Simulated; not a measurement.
# WS2(101) (R3m bulk, slab 7 Å thick) with one adsorbed SiH3 in a 2 × 1 cell: what a tunnelling microscope would see, part 2 of 4

Aim: relax WS2(101) (R3m bulk, slab 7 Å thick) with one adsorbed SiH3 in a 2 × 1 cell, then simulate its STM images at several biases, and see how charge moves on adsorption.

DFT PBE, scalar-relativistic, plane waves, PAW. The steps go on from the part before.

## Step 3: Densities by energy window

The windows are in eV from the zero of bias; a denser mesh resolves them.

input.yaml

```yaml
crystal:
  lattice:
    - [6.31600154, 0.0, 0.0]
    - [-1.57900038, 6.23038662, 0.0]
    - [0.0, 0.0, 26.714150568]
  atoms:
    - { symbol: S, position: [0.073579335, 0.29431733, 0.3369001001] }
    - { symbol: S, position: [0.573579335, 0.29431733, 0.3369001001] }
    - { symbol: S, position: [0.449322845, 0.79729139, 0.3540459462] }
    - { symbol: S, position: [0.949322845, 0.79729139, 0.3540459462] }
    - { symbol: W, position: [0.266057375, 0.06422949, 0.3793342971] }
    - { symbol: W, position: [0.766057375, 0.06422949, 0.3793342971] }
    - { symbol: S, position: [0.339636705, 0.35854682, 0.438175022] }
    - { symbol: S, position: [0.839636705, 0.35854682, 0.438175022] }
    - { symbol: S, position: [0.2192021091, 0.8683661629, 0.4578460671] }
    - { symbol: S, position: [0.7143534379, 0.8676548796, 0.4579890643] }
    - { symbol: W, position: [0.0336898887, 0.1386944589, 0.482725409] }
    - { symbol: W, position: [0.5353308223, 0.1408475002, 0.483639842] }
    - { symbol: S, position: [0.1077839712, 0.4386779992, 0.5414618434] }
    - { symbol: S, position: [0.6085198812, 0.4339439648, 0.5464683866] }
    - { symbol: S, position: [0.4803872633, 0.9399849105, 0.5631046264] }
    - { symbol: S, position: [0.9793163247, 0.9245675882, 0.5593085458] }
    - { symbol: W, position: [0.2850430453, 0.2051055288, 0.5822291752] }
    - { symbol: W, position: [0.8112605561, 0.203020165, 0.5828209223] }
    - { symbol: Si, position: [1.067049448, 1.1259889648, 0.6616151593] }
    - { symbol: H, position: [0.7933628736, 1.1037752031, 0.6474521293] }
    - { symbol: H, position: [-0.0020249849, 0.908347166, 0.6853768397] }
    - { symbol: H, position: [0.0836381394, 0.2846668972, 0.7037667] }
basis:
  ecutwfc: 600.0
  fft_grid_basis: typed
kpoints:
  mp_grid: { grid: [10, 10, 1] }
hamiltonian:
  xc: pbe
  pseudopotentials: { kind: paw }
scf:
  occupations: { method: gaussian, width: 0.05 }
output:
  forces: true
  eigenvalues: true
  populations: true
  band_densities:
    - { e_range: [-2.0, -1.0] }
    - { e_range: [-1.0, -0.5] }
    - { e_range: [-0.5, -0.25] }
    - { e_range: [-0.25, 0.0] }
    - { e_range: [0.0, 0.25] }
    - { e_range: [0.25, 0.5] }
    - { e_range: [0.5, 1.0] }
    - { e_range: [1.0, 1.5] }
  band_residual_tolerance: 1.0e-05
  write_potential: true
  elf: true
  write_density: true
  volumetric_format: npy
efield:
  axis: 3
  dipole_correction: true
  ramp_width: 0.04
magnetization:
  spin_polarized: true
checkpoint:
  read: start.run
  write: ck
  compress: false
  write_wavefunctions: false
  write_every: 100000
```

The run is started by

```sh
dft run input.yaml --threads 4 --pin off --max-ram 8847MiB --backend cpu --events-out ev --progress --plain --runs-dir out
```

The program printed:

```text
Warning: checkpoint.read: spin seed differs: saved b2e1ade5aba2…, current 1c28f3fdb875…; the loaded state replaces the seed-built initial guess (but the starting_ns of a DFT+U solve that opens without the state's occupation matrices), so the run may converge into the producing seed's basin, or, where the symmetry group that follows from this deck's starting moments and starting_ns does not hold the saved magnetisation, lose that magnetisation at its first build. Where atoms have moved since the state was saved, this difference can also decide whether moments are moved with them. A self-consistent run of this deck without the state starts from its starting moments and, under a DFT+U term, its starting_ns
Warning: RAYON_NUM_THREADS=4 ignored (pool sized by the plan → 4); use --threads N
band count auto-derived: 116 (N_el = 163.0; filled up to band 82; 104 by the electrons, moments and atoms)
Engine: dft, x86_64-unknown-linux-gnu
Pseudopotentials: kind: paw
Pseudopotential: S, paw, valence charge 6, recommended cutoff 420 eV (normal), S.paw
Pseudopotential: W, paw, valence charge 14, recommended cutoff 420 eV (normal), W.paw
Pseudopotential: Si, paw, valence charge 4, recommended cutoff 420 eV (normal), Si.paw
Pseudopotential: H, paw, valence charge 1, recommended cutoff 420 eV (normal), H.paw
Functional definition: PBE
  parameter kappa = 0.804
  parameter beta = 0.06672455060314922
  exchange = pbe_x(kappa = kappa, mu = beta*pi^2/3)
  correlation = pbe_c(beta = beta)
Crystal: 22 atoms, lattice volume = 1051.232 Å³
Basis set: ecut = 600 eV, 35077 PW (Γ), exchange–correlation on 108×108×432 points (8 copies of the dense FFT grid, shifted against one another)
Bands: 116, of which v1, the nominal top of the filled ones, is band 82 counted from 1 (81 counted from 0)
Symmetry: 1 space group operations
Space group: P1 (ITA 1), of the structure as read, at distance tolerance 1.0e-4 Å
k-points: 52 of 100 (time reversal used)
Non-local potential: S, projectors of the file, l = 0: 2, l = 1: 2, l = 2: 2
Non-local potential: W, projectors of the file, l = 0: 3, l = 1: 2, l = 2: 2, l = 3: 1
Non-local potential: Si, projectors of the file, l = 0: 2, l = 1: 2, l = 2: 2
Non-local potential: H, projectors of the file, l = 0: 2, l = 1: 1
PAW form: soft (Blöchl's): semilocal exchange-correlation on the pseudo side does not see the compensation charge
PAW one-centre angular grid: S, 110 points (default); XC on 64 Gauss nodes
PAW one-centre angular grid: W, 590 points (default); XC on 64 Gauss nodes
PAW one-centre angular grid: Si, 110 points (default); XC on 64 Gauss nodes
PAW one-centre angular grid: H, 110 points (default); XC on 64 Gauss nodes
Initial density: read from a saved state, or passed on in memory by an earlier SCF of this step, an earlier step, the calling program or the single point that the run made first
Initial wavefunctions: pseudopotential atomic-orbital guess
Functional: x = pbe(κ = 0.804, μ = 0.2195149727645171), c = pbe(β = 0.06672455060314922)
iter 1 solved again at ethr=1.65e-5 eV; its pass at ethr=1.00e-1 eV (dr2=2.68e-2 eV) is discarded
SCF iter   1: F=—  HF=-73824.638723 eV  |F-HF|=—  |Δ(HF+E_count)|=         —  Δρ=3.34e-4 (↑1.34e-4 ↓3.34e-4)  dr2=2.36e-2  dr2_m=2.00e-4  M=0.924 μB ∫|m|=1.118 μB  β_m=1.20  ethr=1.65e-5  p=0.333 e·Å  D=5.72e-2 V/Å  ΔV_dip=-1.53 eV  dr2_dipole=8.48e-3  V_vac-E_F(+/−)=4.67/6.19 eV  ⟨swp⟩=18.4  Hψ=112017  notcnv=9  reapply=104
efield: sawtooth ramp at fractional position 0.9800 (handed on by an earlier solve), width 0.0400; the density the first Hamiltonian is built on has a dipole p = 0.333 e·Å; the dipole correction subtracts the counter field D = 5.72e-2 V/Å, which shifts the + side's vacuum level by -1.53 eV against the − side's; the planar-averaged density in the ramp window peaks in size at 9.3e-8 e/Å³
preconditioner: auto → LDOS  [metal: Δε(μ)=0.004 eV  Ē_g=8.933 eV  σ=0.050 eV  W_gap=0.05  n_scr=124 (ndim 8)  ℏωp=12.3 eV  f_vac=0.599  D(μ)=8.56/eV (n_scr^D=30)]
spin=Collinear: LDOS preconditioning applied to the charge; magnetization (m = ρ↑ − ρ↓) channel mixes plain (no charge-response kernel on spin).
SCF iter   2: F=—  HF=-73824.638811 eV  |F-HF|=—  |Δ(HF+E_count)|=   8.79e-5  Δρ=2.57e-4 (↑1.38e-4 ↓2.57e-4)  dr2=1.84e-2  dr2_m=4.55e-5  M=0.908 μB ∫|m|=1.107 μB  β_m=0.54  ethr=1.45e-5  p=0.331 e·Å  D=5.69e-2 V/Å  ΔV_dip=-1.52 eV  dr2_dipole=6.53e-3  V_vac-E_F(+/−)=4.67/6.19 eV  ⟨swp⟩=2.0  Hψ=20596  notcnv=0
density mixer auto → msr1: a metal under ldos (density of states about μ 0.82 of a free-electron gas's, 124 screened modes)
iter 3 solved again at ethr=5.75e-7 eV; its pass at ethr=1.13e-5 eV (dr2=9.37e-4 eV) is discarded
SCF iter   3: F=—  HF=-73824.637740 eV  |F-HF|=—  |Δ(HF+E_count)|=   1.07e-3  Δρ=2.41e-4 (↑2.41e-4 ↓1.62e-4)  dr2=9.20e-4  dr2_m=3.45e-4  M=0.836 μB ∫|m|=1.052 μB  β_m=0.65  ethr=5.75e-7  p=0.324 e·Å  D=5.58e-2 V/Å  ΔV_dip=-1.49 eV  dr2_dipole=1.76e-4  V_vac-E_F(+/−)=4.68/6.17 eV  ⟨swp⟩=2.8  Hψ=41956  notcnv=0  defer=18
SCF iter   4: F=—  HF=-73824.638469 eV  |F-HF|=—  |Δ(HF+E_count)|=   7.29e-4  Δρ=1.36e-4 (↑1.04e-4 ↓1.36e-4)  dr2=1.34e-3  dr2_m=1.11e-4  M=0.830 μB ∫|m|=1.033 μB  β_m=0.66  ethr=5.64e-7  p=0.326 e·Å  D=5.60e-2 V/Å  ΔV_dip=-1.50 eV  dr2_dipole=4.17e-4  V_vac-E_F(+/−)=4.68/6.18 eV  ⟨swp⟩=3.0  Hψ=22551  notcnv=0  defer=1
SCF iter   5: F=—  HF=-73824.638593 eV  |F-HF|=—  |Δ(HF+E_count)|=   1.24e-4  Δρ=7.28e-5 (↑4.06e-5 ↓7.28e-5)  dr2=2.98e-4  dr2_m=2.42e-5  M=0.844 μB ∫|m|=1.038 μB  β_m=0.70  ethr=5.64e-7  p=0.327 e·Å  D=5.62e-2 V/Å  ΔV_dip=-1.50 eV  dr2_dipole=9.50e-5  V_vac-E_F(+/−)=4.68/6.18 eV  ⟨swp⟩=3.1  Hψ=21245  notcnv=0
SCF iter   6: F=—  HF=-73824.638609 eV  |F-HF|=—  |Δ(HF+E_count)|=   1.55e-5  Δρ=2.86e-5 (↑2.71e-5 ↓2.86e-5)  dr2=3.95e-5  dr2_m=5.24e-6  M=0.849 μB ∫|m|=1.038 μB  β_m=0.72  ethr=1.83e-7  p=0.328 e·Å  D=5.64e-2 V/Å  ΔV_dip=-1.51 eV  dr2_dipole=6.11e-6  V_vac-E_F(+/−)=4.68/6.19 eV  ⟨swp⟩=2.6  Hψ=21008  notcnv=0
SCF iter   7: F=—  HF=-73824.638619 eV  |F-HF|=—  |Δ(HF+E_count)|=   1.03e-5  Δρ=1.82e-5 (↑1.82e-5 ↓1.81e-5)  dr2=1.31e-5  dr2_m=2.28e-6  M=0.846 μB ∫|m|=1.032 μB  β_m=0.76  ethr=2.42e-8  p=0.328 e·Å  D=5.64e-2 V/Å  ΔV_dip=-1.51 eV  dr2_dipole=2.42e-6  V_vac-E_F(+/−)=4.68/6.19 eV  ⟨swp⟩=3.0  Hψ=22074  notcnv=0
SCF iter   8: F=—  HF=-73824.638629 eV  |F-HF|=—  |Δ(HF+E_count)|=   9.77e-6  Δρ=1.16e-5 (↑1.16e-5 ↓9.99e-6)  dr2=3.19e-6  dr2_m=8.63e-7  M=0.841 μB ∫|m|=1.024 μB  β_m=0.81  ethr=8.02e-9  p=0.328 e·Å  D=5.65e-2 V/Å  ΔV_dip=-1.51 eV  dr2_dipole=2.91e-7  V_vac-E_F(+/−)=4.68/6.19 eV  ⟨swp⟩=3.9  Hψ=25330  notcnv=0
SCF iter   9: F=—  HF=-73824.638634 eV  |F-HF|=—  |Δ(HF+E_count)|=   4.90e-6  Δρ=7.82e-6 (↑7.82e-6 ↓6.51e-6)  dr2=2.94e-6  dr2_m=2.70e-7  M=0.836 μB ∫|m|=1.018 μB  β_m=0.76  ethr=1.96e-9  p=0.328 e·Å  D=5.65e-2 V/Å  ΔV_dip=-1.51 eV  dr2_dipole=4.49e-8  V_vac-E_F(+/−)=4.68/6.19 eV  ⟨swp⟩=4.2  Hψ=27936  notcnv=0
SCF iter  10: F=—  HF=-73824.638635 eV  |F-HF|=—  |Δ(HF+E_count)|=   1.21e-6  Δρ=4.14e-6 (↑3.73e-6 ↓4.14e-6)  dr2=9.22e-7  dr2_m=7.11e-8  M=0.833 μB ∫|m|=1.015 μB  β_m=0.73  ethr=1.80e-9  p=0.328 e·Å  D=5.65e-2 V/Å  ΔV_dip=-1.51 eV  dr2_dipole=2.85e-9  V_vac-E_F(+/−)=4.68/6.19 eV  ⟨swp⟩=3.9  Hψ=25632  notcnv=0
SCF iter  11: F=—  HF=-73824.638635 eV  |F-HF|=—  |Δ(HF+E_count)|=   1.09e-7  Δρ=2.35e-6 (↑2.35e-6 ↓2.17e-6)  dr2=2.43e-7  dr2_m=2.86e-8  M=0.833 μB ∫|m|=1.015 μB  β_m=0.77  ethr=5.66e-10  p=0.328 e·Å  D=5.65e-2 V/Å  ΔV_dip=-1.51 eV  dr2_dipole=1.29e-8  V_vac-E_F(+/−)=4.68/6.19 eV  ⟨swp⟩=3.0  Hψ=20851  notcnv=0
SCF iter  12: F=—  HF=-73824.638635 eV  |F-HF|=—  |Δ(HF+E_count)|=   9.05e-8  Δρ=1.27e-6 (↑1.27e-6 ↓1.22e-6)  dr2=7.09e-8  dr2_m=7.72e-9  M=0.832 μB ∫|m|=1.014 μB  β_m=0.81  ethr=1.49e-10  p=0.328 e·Å  D=5.65e-2 V/Å  ΔV_dip=-1.51 eV  dr2_dipole=3.25e-13  V_vac-E_F(+/−)=4.68/6.19 eV  ⟨swp⟩=3.4  Hψ=24594  notcnv=0
SCF iter  13: F=—  HF=-73824.638635 eV  |F-HF|=—  |Δ(HF+E_count)|=   2.12e-8  Δρ=7.43e-7 (↑7.43e-7 ↓7.15e-7)  dr2=2.82e-8  dr2_m=2.51e-9  M=0.832 μB ∫|m|=1.014 μB  β_m=0.76  ethr=4.35e-11  p=0.328 e·Å  D=5.65e-2 V/Å  ΔV_dip=-1.51 eV  dr2_dipole=2.65e-9  V_vac-E_F(+/−)=4.68/6.19 eV  ⟨swp⟩=3.2  Hψ=25289  notcnv=0
SCF iter  14: F=—  HF=-73824.638635 eV  |F-HF|=—  |Δ(HF+E_count)|=   2.52e-9  Δρ=5.18e-7 (↑4.45e-7 ↓5.18e-7)  dr2=9.84e-9  dr2_m=1.55e-9  M=0.832 μB ∫|m|=1.014 μB  β_m=0.88  ethr=1.73e-11  p=0.328 e·Å  D=5.65e-2 V/Å  ΔV_dip=-1.51 eV  dr2_dipole=1.18e-9  V_vac-E_F(+/−)=4.68/6.19 eV  ⟨swp⟩=3.0  Hψ=22294  notcnv=0
SCF iter  15: F=—  HF=-73824.638635 eV  |F-HF|=—  |Δ(HF+E_count)|=   5.85e-9  Δρ=3.47e-7 (↑2.90e-7 ↓3.47e-7)  dr2=6.01e-9  dr2_m=4.64e-10  M=0.832 μB ∫|m|=1.014 μB  β_m=0.78  ethr=6.04e-12  p=0.328 e·Å  D=5.65e-2 V/Å  ΔV_dip=-1.51 eV  dr2_dipole=2.49e-10  V_vac-E_F(+/−)=4.68/6.19 eV  ⟨swp⟩=3.1  Hψ=22909  notcnv=0
SCF iter  16: F=-73824.638635 eV  HF=-73824.638635 eV  |F-HF|=2.91e-10  |Δ(HF+E_count)|=   2.97e-9  Δρ=1.02e-7 (↑1.02e-7 ↓9.76e-8)  dr2=3.29e-10  dr2_m=6.52e-11  M=0.832 μB ∫|m|=1.014 μB  ethr=4.24e-12 (applied; sched 3.68e-12)  p=0.328 e·Å  D=5.65e-2 V/Å  ΔV_dip=-1.51 eV  dr2_dipole=3.10e-11  V_vac-E_F(+/−)=4.68/6.19 eV  ⟨swp⟩=3.9  Hψ=25989  notcnv=0
SCF 1 converged in 16 iterations: F = -73824.638635 eV  dr2 = 3.29e-10
  Residual-converged pass: ⟨swp⟩=6.0  Hψ=45224  notcnv=0  max |occ|·‖R‖ = 9.4e-9 eV (tolerance 1.0e-8 eV)  dr2=3.37e-10  dr2_m=6.60e-11  dr2_onsite=1.18e-11  max |Δocc| = 1.0e-9
WARN: The output density's exchange-correlation potential varies sharply where the density is thin. Do not read a vacuum level from v_tot or v_xc, or from such a field of the output density. On a cell that repeats whose density bears no net charge and no dipole along the vacuum's axis use v_es (v_loc + v_h of the components); under efield.dipole_correction with no amplitude use v_es + v_field, which holds any external_charges[].barrier, or the levels of the report's work_function block, which leave it out; under a non-zero efield.amplitude the vacuum is tilted and has no level; on a cell that repeats and bears such a dipole with no correction it is tilted too, and efield.dipole_correction with no amplitude gives each side of its ramp a level where efield: is served; in a cell that repeats whose density bears a net charge (total_charge, or a fill off its count) it is curved and has none; of a slab under crystal.periodic whose density bears no net charge use v_es, which has a level on each side, short of where the two are joined; of another it falls or rises all the way out and has none; of a slab beside external_charges read slab_vacuum_level instead, which it has where they leave it neutral. The grid or the basis barely resolves most such structure, and the values can differ between equally converged runs; as a rule a tighter scf.convergence.dr2_threshold does not remove it. Where the density itself ripples (under the LDA too) a higher basis.ecutwfc lessens it. The files hold the spikes' plane waves up to the density's cutoff. Files: v_tot_of_output_density and the like, and their columns of v_z.tsv (output.write_potential); v_xc_of_output_density and the like, and their columns of v_comp_z.tsv (output.write_potential_components). Measured: with its Gaussian average of σ = 0.25 Å subtracted twice, the exchange-correlation potential is over 0.1 eV at 2632 of the grid points where the equally averaged density (valence and model cores) is under 1e-3 e/Å³, and 1.27 eV at the most among them, at an averaged density of 8.9e-4 e/Å³. The input density's (outcome.potential() and, of a run that writes arrays, v_tot and v_xc) is over 0.1 eV, so measured, at 2633 points of its own thin density, 1.27 eV at the most. See output.write_potential in the manual, Limitations
SCF converged after 16 iterations
the last check of whether an eigenvalue changes by more than its tolerance under the output density was not made (no_room)
Magnetization: 0.8315 μB (81.9158 up, 81.0842 down)
Absolute magnetization: 1.0173 μB (∫|ρ↑−ρ↓|, with the PAW one-centre terms)
Spin contamination: 0.0318 ħ² per cell (⟨S²⟩ above its minimum at these occupations)
Per-site moments (μB) at R_I (Å): [(0.08767980763013382, 0.9962795212285303), (0.09070988893667328, 0.9962795212285305), (0.08408423482103396, 0.9861780652389966), (0.07753238417930036, 0.9861780652389962), (-0.008247584429217992, 0.9861780652389966), (-0.0076273123676092154, 0.9861780652389962), (0.007459363555685642, 0.9939074449898344), (0.007180527404906603, 0.9905425894048638), (0.008622581561809528, 0.9943338841180515), (0.0074192512443941, 0.994011217874243), (0.001972278950835299, 0.9905425894048638), (0.020434426021176032, 0.9939195542591728), (0.01043346869503213, 0.9690746947074871), (0.0010250347962202796, 0.9865182802368668), (0.006189907053543191, 0.9865532992685011), (0.01142436743990135, 0.9799873484650723), (0.04034360284994094, 0.9690746947074871), (0.03649062850006488, 0.7567189229249306), (0.0007147435794302967, 0.6187817264224982), (0.0022892260543212017, 0.7180755792531556), (-0.001287011629983005, 0.6187817264224982), (2.8858237412871735e-5, 0.6210286333127207)]
Free energy (F): -73824.638635 eV
Harris-Foulkes:  -73824.638635 eV  (|F-HF|=2.91e-10)
Internal energy: -73824.627137 eV  (E = F + TS)
E sigma→0 (E₀):  -73824.632886 eV
Entropy (-TS):   -0.011498 eV (-0.523 meV/atom)
Fermi energy:    -0.016528 eV
Dipole field:    D = 0.056468 V/Å  (p = 0.328051 e·Å, saw-weighted, corrected)
Work function:   Φ+ = 4.6785 eV   Φ− = 6.1870 eV
Levels:          The Fermi level and band energies are counted from a zero that moves with the ramp; work functions are not
--- Per-component energies (eV) ---
  E_band       = -2895.914944
  E_kinetic    = 4060.178164
  E_local      = -134301.033124  (includes V_loc(G=0)·N_el)
  E_nonlocal   = 376.743065
  E_hartree    = 65166.533414
  E_xc         = -2843.837828
  E_vxc        = -2556.333939  (∫ρ·V_xc dr)
  E_paw        = -59092.833915  (= ΣΔE_a)
  E_vpaw       = -814.662671  (= ΣTr[D̂ρ^β])
  E_aug_tail   = -0.000290  (compensation charges beyond the density's cutoff)
  E_efield     = 0.009262  (sawtooth field / dipole correction)
  E_vefield    = 6.126809  (∫n·V_field dr)
  E_ewald      = 52809.614114
  E_smearing   = -0.011498  (= −TS)
  E_closure    = 0.000000  (closes the sum)
  Σ components = -73824.638635   (vs F -73824.638635, Δ=0.00e0)
--- Forces (eV/Å), atoms counted from 1 ---
  atom   1  S      0.00435333    -0.74223769     0.02508730
  atom   2  S     -0.00042276    -0.74634299     0.01056999
  atom   3  S     -0.00593219     0.42966991    -0.29012154
  atom   4  S     -0.01077266     0.41559483    -0.25246332
  atom   5  W     -0.02473183     0.27932534     0.07748614
  atom   6  W      0.02092914     0.25608620     0.10779201
  atom   7  S      0.06503849     0.02276809     0.19891703
  atom   8  S     -0.06198109     0.06452409     0.13936651
  atom   9  S      0.00559059     0.01402537    -0.00295408
  atom  10  S     -0.00920718     0.01675553    -0.00379300
  atom  11  W      0.00519917     0.03023844    -0.00488593
  atom  12  W      0.00865835    -0.03035796     0.01914284
  atom  13  S      0.00151978    -0.03100007    -0.01885885
  atom  14  S      0.00101052    -0.00789283     0.00707856
  atom  15  S      0.00053350     0.02998956    -0.02772172
  atom  16  S     -0.00279893     0.03599945     0.02545885
  atom  17  W      0.01912267    -0.01499829    -0.02224882
  atom  18  W     -0.01536582    -0.01994136     0.01285279
  atom  19  Si    -0.00792179    -0.01534108    -0.00290564
  atom  20  H      0.01323481     0.00309910     0.00304750
  atom  21  H     -0.00275976     0.01000554     0.00292594
  atom  22  H     -0.00329831     0.00002506    -0.00377903
  max |Σ_I F_I| component: 6.46e-6 eV/Å
--- Band table (eV; the first three rows and the last of 104) ---
  k-point 0 ↑: bands = ["-74.3338", "-74.2749", "-74.2440", "-74.2190", "-74.2102", "-74.1963", "-38.7822", "-38.7249", "-38.6898", "-38.6525", "-38.6034", "-38.5941", "-38.5512", "-38.5437", "-38.5320", "-38.4985", "-38.4739", "-38.4541", "-38.4432", "-38.4247", "-38.4140", "-38.3755", "-38.3325", "-38.2351", "-14.9232", "-14.0344", "-13.3401", "-13.1571", "-12.9963", "-12.9372", "-12.8924", "-12.7779", "-12.6055", "-11.7237", "-11.6792", "-11.5442", "-9.0273", "-6.8994", "-6.7212", "-6.3795", "-6.3056", "-5.7075", "-5.6581", "-5.3137", "-5.2438", "-5.2075", "-5.0983", "-5.0033", "-4.6578", "-4.5364", "-4.4656", "-4.2612", "-4.2128", "-3.9147", "-3.7971", "-3.6298", "-3.5616", "-3.4601", "-3.1152", "-3.0415", "-2.9319", "-2.8675", "-2.7795", "-2.6739", "-2.5111", "-2.3423", "-2.1738", "-2.0303", "-1.9266", "-1.9177", "-1.7875", "-1.5915", "-1.3940", "-1.3107", "-1.0163", "-0.9329", "-0.8426", "-0.7117", "-0.4244", "-0.2601", "-0.2182", "-0.1141", "0.1530", "0.5797", "0.6719", "1.7613", "2.0083", "2.1944", "2.4505", "2.5058", "2.5642", "2.6075", "2.8072", "2.9346", "3.0057", "3.0843", "3.1616", "3.2316", "3.3309", "3.6622", "3.7851", "3.8773", "3.8947", "4.1593", "4.3502", "4.3906", "4.4567", "4.9519", "4.9688", "5.0228", "5.1694", "5.3486", "5.6119", "5.7688", "5.9687", "6.0470"]
[... 3 lines left out ...]
--- Löwdin populations: 22 sites ---
  site symbol       q [e]    m [muB]
     0      S      6.1914     0.1352
     1      S      6.1909     0.1383
     2      S      6.1818     0.1289
     3      S      6.1824     0.1182
     4      W     13.3588    -0.0184
     5      W     13.3587    -0.0174
     6      S      6.0756     0.0075
     7      S      6.0749     0.0078
     8      S      6.0990     0.0112
     9      S      6.0991     0.0095
    10      W     13.5389     0.0036
    11      W     13.5365     0.0353
    12      S      6.0962     0.0202
    13      S      6.1814    -0.0054
    14      S      6.1261     0.0020
    15      S      6.0362     0.0212
    16      W     13.5471     0.0851
    17      W     13.5156     0.1168
    18     Si      3.8532     0.0163
    19      H      1.0979     0.0066
    20      H      1.0570    -0.0035
    21      H      1.0626    -0.0008
  spilling = 0.009440 (of n_electrons = 163.000000)
--- Band densities, each state counted as filled ---
  window                                       electrons  max residual (eV)  cut levels
  e_range: [-2, -1]                  5.530000 + 5.800000             9.2e-9           0
  e_range: [-1, -0.5]                2.930000 + 2.520000             9.3e-9           0
  e_range: [-0.5, -0.25]             1.400000 + 1.100000             7.9e-9           0
  e_range: [-0.25, 0]                1.820000 + 1.860000             1.2e-8           0
  e_range: [0, 0.25]                 0.690000 + 1.200000             3.7e-6           0
  e_range: [0.25, 0.5]               0.400000 + 0.650000             3.3e-6           0
  e_range: [0.5, 1]                  1.480000 + 1.440000             3.8e-6           0
  e_range: [1, 1.5]                  0.510000 + 0.450000             3.9e-6           0
```

It took 18 min on 4 threads of Intel Xeon 6975P-C (Granite Rapids), shared host; peak memory 8.5 GiB.

From the log: work function 4.68 eV (top face), 6.19 eV (bottom face); dipole along +c 0.328 e·Å per cell.

band_densities.tsv:

```
# window	n_electrons_up	n_electrons_dn	max_residual_ev	n_cut_levels
# fermi_ev = -0.016528
# range_zeros_ev = -0.016528 -0.016528
# range_zeros_ev: from where a range's energies are measured, in spin up and in spin down where the run solves two channels
e_range_-2_-1	5.530000	5.800000	9.155e-9	0
e_range_-1_-0.5	2.930000	2.520000	9.288e-9	0
e_range_-0.5_-0.25	1.400000	1.100000	7.866e-9	0
e_range_-0.25_0	1.820000	1.860000	1.229e-8	0
e_range_0_0.25	0.690000	1.200000	3.706e-6	0
e_range_0.25_0.5	0.400000	0.650000	3.292e-6	0
e_range_0.5_1	1.480000	1.440000	3.793e-6	0
e_range_1_1.5	0.510000	0.450000	3.928e-6	0
```

(Continued in part 3 of 4.)
